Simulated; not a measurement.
# MgSe: an internal coordinate against the cell, part 2 of 2

Aim: map the energy of MgSe (P6_3mc, No. 186; 4 atoms in the cell) over two coordinates, and find its wells, ridges and stiffness.

DFT LDA, scalar-relativistic, plane waves, PAW. The steps go on from the part before.

## (11) Point (0.000 Å, 1.568)

The input, input.yaml:

```yaml
crystal:
  lattice:
    - [4.2086444697, 0.0, 0.0]
    - [-2.1043222349, 3.6447930262, 0.0]
    - [0.0, 0.0, 6.5974710706]
  atoms:
    - { symbol: Mg, position: [0.6666666667, 0.3333333333, 0.4978803711] }
    - { symbol: Mg, position: [0.3333333333, 0.6666666667, 0.9978803711] }
    - { symbol: Se, position: [0.6666666667, 0.3333333333, 0.8771196289] }
    - { symbol: Se, position: [0.3333333333, 0.6666666667, 0.3771196289] }
basis:
  ecutwfc: 520.0
kpoints:
  mp_grid: { grid: [6, 6, 4] }
hamiltonian:
  xc: lda
scf:
  occupations: { method: gaussian, width: 0.05 }
output:
  forces: true
  stress: true
  eigenvalues: true
```

Launch:

```
> dft run input.yaml --threads 1 --pin off --max-ram 2048MiB --backend cpu --events-out ev --progress --plain --runs-dir out
```

The log of the run (excerpt; [...] marks lines left out):

```text
Warning: RAYON_NUM_THREADS=1 ignored (pool sized by the plan → 1); use --threads N
[...]
Pseudopotentials: kind: paw
Pseudopotential: Mg, paw, valence charge 10, recommended cutoff 420 eV (normal), Mg.paw
Pseudopotential: Se, paw, valence charge 16, recommended cutoff 420 eV (normal), Se.paw
Functional definition: SPW92
[...]
Crystal: 4 atoms, lattice volume = 101.203 Å³
Basis set: ecut = 520 eV, 2719 PW (Γ)
Bands: 32, of which v1, the nominal top of the filled ones, is band 26 counted from 1 (25 counted from 0)
Symmetry: 12 space group operations
Space group: P63mc (ITA 186), of the structure as read, at distance tolerance 4.7e-5 Å
k-points: 21 of 144 (time reversal used)
[...]
SCF iter   1: F=—  HF=-14574.691724 eV  |F-HF|=—  |Δ(HF+E_count)|=         —  Δρ=5.49e-3  dr2=1.20e-2  ethr=1.77e-3  ⟨swp⟩=6.4  Hψ=3031  notcnv=0
[...]
SCF iter   6: F=-14574.682635 eV  HF=-14574.682635 eV  |F-HF|=3.40e-8  |Δ(HF+E_count)|=   1.15e-6  Δρ=6.11e-6  dr2=7.13e-8  ethr=1.92e-10  ⟨swp⟩=5.5  Hψ=2870  notcnv=0
[...]
SCF converged after 6 iterations
Free energy (F): -14574.682635 eV
[...]
E sigma→0 (E₀):  -14574.682635 eV
Fermi energy:    5.656105 eV
[...]
--- Forces (eV/Å), atoms counted from 1 ---
  atom   1  Mg    -0.00000000    -0.00000000    -0.22022078
  atom   2  Mg     0.00000000     0.00000000    -0.22022078
  atom   3  Se    -0.00000000    -0.00000000     0.22016452
  atom   4  Se     0.00000000     0.00000000     0.22016452
[...]
--- Stress (GPa, compression-positive) ---
       -0.791736       0.000000      -0.000000
        0.000000      -0.791736       0.000000
       -0.000000       0.000000       1.706889
  P = ⅓ Tr σ = 0.0411 GPa (0.411 kbar)
--- Band table (eV; the first three rows and the last of 21) ---
[...]
```

Run time: 6.1 s. Hardware: 1 thread of Intel Xeon Platinum 8259CL at 2.50GHz (Skylake/Cascade Lake), shared host; peak memory 0.41 GiB.

On the map this point reads 3.5 meV/atom.

## (12) Grid point (0.203 Å, 1.611)

The input, input.yaml:

```yaml
crystal:
  lattice:
    - [4.1708855017, 0.0, 0.0]
    - [-2.0854427509, 3.6120928007, 0.0]
    - [0.0, 0.0, 6.7174654029]
  atoms:
    - { symbol: Mg, position: [0.6666666667, 0.3333333333, 0.5281447622] }
    - { symbol: Mg, position: [0.3333333333, 0.6666666667, 1.0281447622] }
    - { symbol: Se, position: [0.6666666667, 0.3333333333, 0.8771196289] }
    - { symbol: Se, position: [0.3333333333, 0.6666666667, 0.3771196289] }
basis:
  ecutwfc: 520.0
kpoints:
  mp_grid: { grid: [6, 6, 4] }
hamiltonian:
  xc: lda
scf:
  occupations: { method: gaussian, width: 0.05 }
output:
  forces: true
  stress: true
  eigenvalues: true
```

Launch:

```
> dft run input.yaml --threads 1 --pin off --max-ram 2048MiB --backend cpu --events-out ev --progress --plain --runs-dir out
```

The log of the run (excerpt; [...] marks lines left out):

```text
[...]
SCF converged after 6 iterations
Free energy (F): -14574.424996 eV
[...]
E sigma→0 (E₀):  -14574.424996 eV
Fermi energy:    5.637579 eV
[...]
--- Forces (eV/Å), atoms counted from 1 ---
  atom   1  Mg     0.00000000     0.00000000    -1.51874203
  atom   2  Mg    -0.00000000    -0.00000000    -1.51874203
  atom   3  Se     0.00000000     0.00000000     1.51870724
  atom   4  Se    -0.00000000    -0.00000000     1.51870724
[...]
--- Stress (GPa, compression-positive) ---
       -2.083806       0.000000      -0.000000
        0.000000      -2.083806      -0.000000
       -0.000000      -0.000000       7.426598
  P = ⅓ Tr σ = 1.0863 GPa (10.863 kbar)
--- Band table (eV; the first three rows and the last of 21) ---
[...]
```

It took 6.2 s on 1 thread of Intel Xeon Platinum 8259CL at 2.50GHz (Skylake/Cascade Lake), shared host; peak memory 0.38 GiB.

Energy on the map's scale: 68 meV/atom.

## (13) Grid point (0.000 Å, 1.696)

The input, input.yaml:

```yaml
crystal:
  lattice:
    - [4.0992339352, 0.0, 0.0]
    - [-2.0496169676, 3.5500407239, 0.0]
    - [0.0, 0.0, 6.9543503711]
  atoms:
    - { symbol: Mg, position: [0.6666666667, 0.3333333333, 0.4978803711] }
    - { symbol: Mg, position: [0.3333333333, 0.6666666667, 0.9978803711] }
    - { symbol: Se, position: [0.6666666667, 0.3333333333, 0.8771196289] }
    - { symbol: Se, position: [0.3333333333, 0.6666666667, 0.3771196289] }
basis:
  ecutwfc: 520.0
kpoints:
  mp_grid: { grid: [6, 6, 4] }
hamiltonian:
  xc: lda
scf:
  occupations: { method: gaussian, width: 0.05 }
output:
  forces: true
  stress: true
  eigenvalues: true
  write_density: true
  write_potential: true
  elf: true
  volumetric_format: npy
```

Launch:

```
> dft run input.yaml --threads 1 --pin off --max-ram 2048MiB --backend cpu --events-out ev --progress --plain --runs-dir out
```

The log of the run (excerpt; [...] marks lines left out):

```text
Warning: RAYON_NUM_THREADS=1 ignored (pool sized by the plan → 1); use --threads N
[...]
[... 4 set-up lines as earlier in the session ...]
[...]
Crystal: 4 atoms, lattice volume = 101.203 Å³
Basis set: ecut = 520 eV, 2731 PW (Γ)
Bands: 32, of which v1, the nominal top of the filled ones, is band 26 counted from 1 (25 counted from 0)
[... 2 set-up lines as earlier in the session ...]
k-points: 21 of 144 (time reversal used)
[...]
SCF iter   1: F=—  HF=-14574.656377 eV  |F-HF|=—  |Δ(HF+E_count)|=         —  Δρ=5.52e-3  dr2=1.20e-2  ethr=1.77e-3  ⟨swp⟩=6.2  Hψ=3034  notcnv=0
[...]
SCF iter   6: F=-14574.647463 eV  HF=-14574.647463 eV  |F-HF|=2.82e-8  |Δ(HF+E_count)|=   1.13e-6  Δρ=5.29e-6  dr2=4.84e-8  ethr=1.92e-10  ⟨swp⟩=9.5  Hψ=4756  notcnv=0
[...]
SCF converged after 6 iterations
Free energy (F): -14574.647463 eV
[...]
E sigma→0 (E₀):  -14574.647463 eV
Fermi energy:    5.592893 eV
[...]
--- Forces (eV/Å), atoms counted from 1 ---
  atom   1  Mg     0.00000000     0.00000000     0.32513889
  atom   2  Mg     0.00000000    -0.00000000     0.32513889
  atom   3  Se     0.00000000     0.00000000    -0.32510994
  atom   4  Se    -0.00000000    -0.00000000    -0.32510994
[...]
--- Stress (GPa, compression-positive) ---
        1.689024       0.000000       0.000000
        0.000000       1.689024      -0.000000
        0.000000       0.000000      -2.664291
  P = ⅓ Tr σ = 0.2379 GPa (2.379 kbar)
--- Band table (eV; the first three rows and the last of 21) ---
[...]
```

It took 8.1 s on 1 thread of Intel Xeon Platinum 8259CL at 2.50GHz (Skylake/Cascade Lake), shared host; peak memory 0.42 GiB.

Density in a lattice plane of the grid's cell (edges 4.10 and 6.95 Å, at 0.333 of the third edge), which holds Mg and Se.

Values in e/Å³, 12 rows by 8 columns:
```
 0.22  0.08  0.11  0.33  1.65 17.59  9.41  0.81
 0.18  0.06  0.08  0.28  1.49 15.22  8.25  0.73
 0.09  0.03  0.04  0.13  0.42  0.85  0.71  0.29
 0.04  0.02  0.03  0.06  0.14  0.23  0.20  0.11
 0.06  0.05  0.05  0.06  0.16  1.95  1.01  0.09
 0.13  0.15  0.15  0.13  1.06 22.98 12.33  0.23
 0.21  0.28  0.26  0.19  0.22  2.50  1.28  0.16
 0.18  0.25  0.23  0.15  0.08  0.06  0.06  0.10
 0.09  0.12  0.11  0.07  0.04  0.03  0.03  0.05
 0.04  0.05  0.05  0.04  0.03  0.03  0.03  0.03
 0.06  0.04  0.05  0.07  0.10  0.13  0.13  0.09
 0.13  0.07  0.08  0.18  0.44  0.75  0.66  0.34
```
Columns run along the first of these edges and rows up along the second, over one cell in 8 and 12 even steps from the bottom left corner. Atoms in the plane (fractional): Mg at (0.67, 0.50), Se at (0.67, 0.88).

ELF in the same plane.

Ten even steps from ' ' (0.03) to '@' (0.84):
```
%%--  ..++%%@@@@%%**##%%@@@@
%%==..::**@@@@@@++..::##@@@@
%%==....++%%@@%%++::::##@@@@
**::  ..==##@@@@%%##%%@@@@%%
==..    ::**%%@@@@@@@@@@@@##
::        --**%%@@@@@@@@%%++
          ..::------------::
..........        ::..      
--==++++==::  ..======--    
**########==  ::==::::==....
%%%%%%%%%%##....======--  --
%%%%%%%%%%%%==    ::::    **
%%%%%%%%%%##++::        --**
**########**==::      ..::++
==******++==::          ..::
::--====--..                
  ........                  
..        ..::--========--::
--..    ..==**##%%%%%%%%##**
**::    --##@@@@@@@@@@@@@@%%
```
Columns run along the first of these edges and rows up along the second, over one cell in 14 and 20 even steps from the bottom left corner. Atoms in the plane (fractional): Mg at (0.67, 0.50), Se at (0.67, 0.88).

Both are smooth fields of the valence electrons: close to the nuclei they are not physical.

Maxima of ELF outside the ion cores: 0.86 on the Se–Mg line, 1.2 Å from Se.

On the map this point reads 12 meV/atom.

## (14) The map

49 points were computed. Energies in meV/atom, from the relaxed crystal:

| c/a of the conventional cell at fixed volume ↓, shift of Mg1 along [0 0 1], its symmetry partners moved alike (measured in the relaxed cell) (Å) → | −0.305 | −0.203 | −0.102 | 0.000 | 0.102 | 0.203 | 0.305 |
| --- | --- | --- | --- | --- | --- | --- | --- |
| 1.739 | 152 | 103 | 59 | 26 | 14 | 31 | 89 |
| 1.696 | 122 | 77 | 38 | 12 | 7 | 34 | 107 |
| 1.653 | 96 | 56 | 22 | 3 | 7 | 46 | 135 |
| 1.611 | 73 | 38 | 11 | 0 | 15 | 68 | 175 |
| 1.568 | 54 | 24 | 5 | 3 | 31 | 100 | 230 |
| 1.525 | 39 | 16 | 5 | 15 | 57 | 145 | 301 |
| 1.482 | 29 | 14 | 13 | 35 | 94 | 206 | 390 |

The pressure (GPa) at each point:

```csv
"c/a of the conventional cell at fixed volume ↓, shift of Mg1 along [0 0 1], its symmetry partners moved alike (measured in the relaxed cell) (Å) →",−0.305,−0.203,−0.102,0.000,0.102,0.203,0.305
1.739,3.4,2.4,1.3,0.5,−0.1,−0.2,0.4
1.696,2.6,1.7,0.9,0.2,−0.1,0.1,1.0
1.653,1.8,1.1,0.5,0.1,0.1,0.6,1.8
1.611,1.0,0.5,0.1,0.0,0.3,1.1,2.7
1.568,0.4,0.1,−0.1,0.0,0.6,1.8,3.7
1.525,−0.2,−0.3,−0.2,0.2,1.1,2.6,5.0
1.482,−0.7,−0.6,−0.2,0.5,1.7,3.6,6.5
```

## (15) Results

The summary covers parts 1 to 2. Changes of volume or cell count from the first structure of part 1.

```
              quantity                                                                          value
          relaxed cell     a = 4.171 Å, b = 4.171 Å, c = 6.717 Å, α = 90.00°, β = 90.00°, γ = 120.00°
  space group (0.01 Å)                                                               P6_3mc (No. 186)
                volume                                                                  25.30 Å³/atom
          lowest point                                                   (0.000 Å, 1.611), 0 meV/atom
highest computed point                                (0.305 Å, 1.482), 390 meV/atom above the lowest
        pressure (GPa)  −0.7 at (−0.305 Å, 1.482) to 6.5 at (0.305 Å, 1.482); 0.0 at the lowest point
   time for all points                                               5.2 min on 1 thread, shared host
```

The relaxed volume is 3.8 % smaller than at the start. The lowest computed point is at (0.000 Å, 1.611), which is the relaxed crystal itself. No other kind of well shows on this grid. The highest computed point, (0.305 Å, 1.482), lies 390 meV/atom above the lowest. Round the minimum the valley is strongly tilted: raising the first coordinate shifts the best value of the second coordinate upwards (coupling k₁₂/√(k₁₁k₂₂) about −0.8).
